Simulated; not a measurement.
# MoH₄O₅: a spread of methods and bases

How do the results and run time of MoH₄O₅ respond when the settings are drawn wide?

Program: an electronic-structure code, Gaussian basis. Level of theory: the settings change from run to run. These are calculated values, not measurements.

## Step 1: The geometry

An earlier PBE0-D4 in a triple-zeta def2 set relaxation fixed the geometry. Mo takes a core potential in def2 sets; no spin-orbit term is included.

SMILES `[O]=[Mo]([OH])([OH])([OH])[OH]`, 10 atoms, charge 0, spin multiplicity 1.

Atoms are counted from 1 here; the program's logs count them from 0.

Bond lengths: O1–Mo2 1.660 Å, Mo2–O3 1.880 Å, Mo2–O4 1.910 Å, Mo2–O5 1.879 Å, Mo2–O6 1.916 Å, O3–H7 0.961 Å, O4–H8 0.961 Å, O5–H9 0.961 Å, O6–H10 0.961 Å. Angles: O1–Mo2–O3 99.9°, O1–Mo2–O4 114.5°, O1–Mo2–O5 99.9°, O1–Mo2–O6 114.9°, O3–Mo2–O4 87.9°, O3–Mo2–O5 160.2°, O3–Mo2–O6 83.5°, O4–Mo2–O5 84.7°, O4–Mo2–O6 130.6°, O5–Mo2–O6 87.3°, Mo2–O3–H7 122.4°, Mo2–O4–H8 115.2°, Mo2–O5–H9 122.8°, Mo2–O6–H10 114.9°.

Coordinates:

```
O     0.1748   -0.4342    2.0717
Mo    0.0367   -0.1061    0.4506
O     1.4265   -1.1814   -0.2168
O    -1.1907   -1.2325   -0.4840
O    -1.3875    1.1195    0.4895
O     1.1375    1.3297   -0.1792
H     1.7804   -1.0734   -1.1042
H    -0.8512   -2.0995   -0.7227
H    -1.8404    1.4170   -0.3047
H     0.7972    2.2099    0.0028
```

## Step 2: r2SCAN50/STO-3G

This run has D4 dispersion.

The input, in.yaml:

```yaml
crystal:
  periodic: [false, false, false]
  atoms:
    - {symbol: O, position_ang: [0.174794, -0.434192, 2.071667]}
    - {symbol: Mo, position_ang: [0.036733, -0.106119, 0.450603]}
    - {symbol: O, position_ang: [1.426483, -1.181435, -0.216795]}
    - {symbol: O, position_ang: [-1.190742, -1.232467, -0.483957]}
    - {symbol: O, position_ang: [-1.387519, 1.119457, 0.489501]}
    - {symbol: O, position_ang: [1.137492, 1.329687, -0.179219]}
    - {symbol: H, position_ang: [1.780405, -1.073363, -1.104218]}
    - {symbol: H, position_ang: [-0.851240, -2.099475, -0.722731]}
    - {symbol: H, position_ang: [-1.840422, 1.416989, -0.304695]}
    - {symbol: H, position_ang: [0.797217, 2.209917, 0.002844]}
basis:
  gaussian: {orbitals: STO-3G}
hamiltonian: {xc: {name: r2SCAN50}, dispersion: d4}
output: {forces: true}
```

Launch:

```
dft run in.yaml --threads 4 --pin off --events-out ev --progress --plain --max-ram 11315MiB
```

Log (excerpt; [...] marks lines left out):

```text
Functional definition: r2SCAN50
  name "r2SCAN50"
  cite "Bursch, Neugebauer, Ehlert & Grimme, J. Chem. Phys. 156, 134105 (2022) doi:10.1063/5.0086040"
  cite "Furness, Kaplan, Ning, Perdew & Sun, J. Phys. Chem. Lett. 11, 8208 (2020) doi:10.1021/acs.jpclett.0c02405"
  cite "Furness, Kaplan, Ning, Perdew & Sun, J. Phys. Chem. Lett. 11, 9248 (2020) doi:10.1021/acs.jpclett.0c03077"
  parent r2scan
[...]
764 factors; integrals over basis functions are off by at most 3.4e-4 eV
[...]
mean field -117315.44110281 eV, -4311.2629412663 hartree, gradient 5.6e-5 eV, S^2 0.000000; 0 other end points of the search recorded, 0 dependent functions left out
[...]
reference -117315.44110659 eV, -4311.2629414050 hartree; 43, 43 occupied and 13, 13 virtual orbitals, 764 factors
Total energy: -117315.51590056 eV, -4311.2656900328 hartree
Atom 0 at     0.174794    -0.434192     2.071667 Å, force    -0.222848     0.554179    -2.728796 eV/Å
Atom 1 at     0.036733    -0.106119     0.450603 Å, force     0.010571    -0.057115     0.518761 eV/Å
Atom 2 at     1.426483    -1.181435    -0.216795 Å, force    -2.139139     0.912795     2.656938 eV/Å
Atom 3 at    -1.190742    -1.232467    -0.483957 Å, force     0.088566     3.049845     1.292666 eV/Å
Atom 4 at    -1.387519     1.119457     0.489501 Å, force     2.415626    -1.995542     1.739229 eV/Å
Atom 5 at     1.137492     1.329687    -0.179219 Å, force     0.054414    -3.338865    -0.023699 eV/Å
Atom 6 at     1.780405    -1.073363    -1.104218 Å, force     0.502184     0.388018    -1.872023 eV/Å
Atom 7 at    -0.851240    -2.099475    -0.722731 Å, force     0.994007    -1.806728    -0.360693 eV/Å
Atom 8 at    -1.840422     1.416989    -0.304695 Å, force    -0.710652     0.504145    -1.791438 eV/Å
Atom 9 at     0.797217     2.209917     0.002844 Å, force    -0.992729     1.789267     0.569054 eV/Å
Dipole moment:    -0.042531     0.112485    -0.518027 e Å
```

Wall time 0.85 s (4 threads of AMD EPYC 9R45, shared host).

Largest force 3.584 eV/Å, dipole 2.55 D.

## Step 3: PBEsol/ANO-RCC-VTZP

Set apart from the defaults: charge +1, multiplicity 2, restricted open-shell orbitals.

in.yaml, as its differences from that of step 2:

```diff
@@ -14,4 +14,5 @@
 basis:
-  gaussian: {orbitals: STO-3G}
-hamiltonian: {xc: {name: r2SCAN50}, dispersion: d4}
-output: {forces: true}
+  gaussian: {orbitals: ANO-RCC-VTZP}
+total_charge: 1
+magnetization: {spin_polarized: false, initial_magnetization: 1}
+hamiltonian: {xc: {name: PBEsol}}
```

Launched as before.

Log (excerpt; [...] marks lines left out):

```text
Functional definition: PBEsol
  name "PBEsol"
  cite "Perdew et al., Phys. Rev. Lett. 100, 136406 (2008) doi:10.1103/PhysRevLett.100.136406"
  cite "Perdew, Burke & Ernzerhof, Phys. Rev. Lett. 77, 3865 (1996) doi:10.1103/PhysRevLett.77.3865"
  parent pbesol
[...]
1903 factors; their error is unknown
[...]
mean field -120355.33402110 eV, -4422.9769454998 hartree, gradient 1.8e-6 eV, S^2 0.750000; 10 other end points of the search recorded, 0 dependent functions left out
reference -120355.33410576 eV, -4422.9769486112 hartree; 43, 42 occupied and 231, 232 virtual orbitals, 1903 factors
Total energy: -120355.33410576 eV, -4422.9769486112 hartree
Relativity: scalar
```

Run time: 21 s. Hardware: 4 threads of AMD EPYC 9R45, shared host; peak memory 1.7 GiB.

## Step 4: LC-wPBE/def2-mTZVP

This run has high accuracy.

in.yaml, as its differences from that of step 3:

```diff
@@ -14,5 +14,4 @@
 basis:
-  gaussian: {orbitals: ANO-RCC-VTZP}
-total_charge: 1
-magnetization: {spin_polarized: false, initial_magnetization: 1}
-hamiltonian: {xc: {name: PBEsol}}
+  gaussian: {orbitals: def2-mTZVP}
+hamiltonian: {xc: {name: LC-wPBE}}
+accuracy: high
```

Launched as before.

Log (excerpt; [...] marks lines left out):

```text
Functional definition: LC-wPBE
  name "LC-wPBE"
  cite "Vydrov & Scuseria, J. Chem. Phys. 125, 234109 (2006) doi:10.1063/1.2409292"
  cite "Heyd & Scuseria, J. Chem. Phys. 120, 7274 (2004) doi:10.1063/1.1668634"
  cite "Ernzerhof & Perdew, J. Chem. Phys. 109, 3313 (1998) doi:10.1063/1.476928"
  cite "Perdew, Burke & Ernzerhof, Phys. Rev. Lett. 77, 3865 (1996) doi:10.1103/PhysRevLett.77.3865"
  parent pbe
[...]
3248 factors; integrals over basis functions are off by at most 7.0e-9 eV
853 factors; integrals over basis functions are off by at most 2.0e-9 eV
[...]
mean field -12157.69657765 eV, -446.7871084459 hartree, gradient 6.4e-8 eV, S^2 0.000000; 0 other end points of the search recorded, 0 dependent functions left out
reference -12157.69657765 eV, -446.7871084459 hartree; 29, 29 occupied and 136, 136 virtual orbitals, 3248 factors
Total energy: -12157.69657765 eV, -446.7871084459 hartree
```

Wall time 3.1 s (4 threads of AMD EPYC 9R45, shared host); peak memory 0.96 GiB.

## Step 5: wB97/ANO-RCC-VTZP

Options: atoms shaken by 0.15 Å, high accuracy.

The input, in.yaml:

```yaml
crystal:
  periodic: [false, false, false]
  atoms:
    - {symbol: O, position_ang: [0.147913, -0.304176, 2.185497]}
    - {symbol: Mo, position_ang: [-0.175749, -0.154857, 0.302386]}
    - {symbol: O, position_ang: [1.424763, -1.541017, -0.339296]}
    - {symbol: O, position_ang: [-1.114560, -1.326383, -0.430658]}
    - {symbol: O, position_ang: [-1.633036, 1.408391, 0.300634]}
    - {symbol: O, position_ang: [1.140264, 1.696350, -0.431499]}
    - {symbol: H, position_ang: [1.667085, -0.937712, -1.103810]}
    - {symbol: H, position_ang: [-0.889157, -1.857645, -0.989794]}
    - {symbol: H, position_ang: [-1.739414, 1.411874, -0.385311]}
    - {symbol: H, position_ang: [0.858551, 2.386812, 0.000437]}
basis:
  gaussian: {orbitals: ANO-RCC-VTZP}
hamiltonian: {xc: {name: wB97}}
accuracy: high
output: {forces: true}
```

The command is unchanged.

Log (excerpt; [...] marks lines left out):

```text
Functional definition: wB97
  name "wB97"
  cite "Chai & Head-Gordon, J. Chem. Phys. 128, 084106 (2008) doi:10.1063/1.2834918"
  cite "Becke, J. Chem. Phys. 107, 8554 (1997) doi:10.1063/1.475007"
[...]
  # The coefficients of nought are those of the uniform gas.
[...]
      + integral(e_c_pw_opposite_spin*poly(b97_u_opposite, 1, cos1, cos2, cos3, cos4))
5350 factors; integrals over basis functions are off by at most 4.2e-9 eV
1038 factors; integrals over basis functions are off by at most 1.6e-9 eV
[...]
mean field -120475.69596716 eV, -4427.4001654333 hartree, gradient 8.1e-8 eV, S^2 0.000000; 0 other end points of the search recorded, 0 dependent functions left out
[...]
reference -120475.69596468 eV, -4427.4001653423 hartree; 43, 43 occupied and 231, 231 virtual orbitals, 5350 factors
Total energy: -120475.69596468 eV, -4427.4001653423 hartree
Relativity: scalar
Atom 0 at     0.147913    -0.304176     2.185497 Å, force    -2.075126     0.300247    -9.061626 eV/Å
Atom 1 at    -0.175749    -0.154857     0.302386 Å, force     7.371480     7.756101    11.334713 eV/Å
Atom 2 at     1.424763    -1.541017    -0.339296 Å, force    -2.389851     4.284530    -0.830225 eV/Å
Atom 3 at    -1.114560    -1.326383    -0.430658 Å, force    -7.611717     5.877939     7.836407 eV/Å
Atom 4 at    -1.633036     1.408391     0.300634 Å, force     9.140930    -3.960205    38.492666 eV/Å
Atom 5 at     1.140264     1.696350    -0.431499 Å, force     0.814667    -9.785612    -3.213856 eV/Å
Atom 6 at     1.667085    -0.937712    -1.103810 Å, force     0.468944    -1.305937     1.017366 eV/Å
Atom 7 at    -0.889157    -1.857645    -0.989794 Å, force     3.916312   -10.366430   -10.438739 eV/Å
Atom 8 at    -1.739414     1.411874    -0.385311 Å, force    -6.815882     1.273471   -39.020255 eV/Å
Atom 9 at     0.858551     2.386812     0.000437 Å, force    -2.819757     5.925895     3.883547 eV/Å
Dipole moment:    -0.653099    -0.404542    -0.758211 e Å
```

Run time: 2.6 min. Hardware: 4 threads of AMD EPYC 9R45, shared host; peak memory 3.7 GiB.

Largest force 39.761 eV/Å, dipole 5.18 D.

## Step 6: RPBE/def2-mTZVPP

Options: charge +1, multiplicity 2, restricted open-shell orbitals, atoms shaken by 0.15 Å.

The input, in.yaml:

```yaml
crystal:
  periodic: [false, false, false]
  atoms:
    - {symbol: O, position_ang: [0.195963, -0.576813, 2.018235]}
    - {symbol: Mo, position_ang: [0.067804, -0.300720, 0.690546]}
    - {symbol: O, position_ang: [1.481753, -1.428350, -0.027822]}
    - {symbol: O, position_ang: [-1.390385, -1.298353, -0.578580]}
    - {symbol: O, position_ang: [-1.351626, 1.024078, 0.398844]}
    - {symbol: O, position_ang: [0.961235, 1.209387, -0.204267]}
    - {symbol: H, position_ang: [2.036597, -1.173120, -1.258400]}
    - {symbol: H, position_ang: [-0.679386, -2.310426, -0.488586]}
    - {symbol: H, position_ang: [-1.702622, 1.459436, -0.386007]}
    - {symbol: H, position_ang: [0.603321, 2.216159, 0.120538]}
basis:
  gaussian: {orbitals: def2-mTZVPP}
total_charge: 1
magnetization: {spin_polarized: false, initial_magnetization: 1}
hamiltonian: {xc: {name: RPBE}}
```

Same command.

Log (excerpt; [...] marks lines left out):

```text
Functional definition: RPBE
  name "RPBE"
  cite "Hammer, Hansen & Nørskov, Phys. Rev. B 59, 7413 (1999) doi:10.1103/PhysRevB.59.7413"
  cite "Perdew, Burke & Ernzerhof, Phys. Rev. Lett. 77, 3865 (1996) doi:10.1103/PhysRevLett.77.3865"
[...]
1282 factors; their error is unknown
[...]
mean field -12147.85059233 eV, -446.4252751592 hartree, gradient 1.6e-5 eV, S^2 0.750000; 8 other end points of the search recorded, 0 dependent functions left out
reference -12147.85066013 eV, -446.4252776509 hartree; 29, 28 occupied and 144, 145 virtual orbitals, 1282 factors
Total energy: -12147.85066013 eV, -446.4252776509 hartree
```

Run time: 5.5 s. Hardware: 4 threads of AMD EPYC 9R45, shared host; peak memory 0.36 GiB.

[end of part 1 of 2]
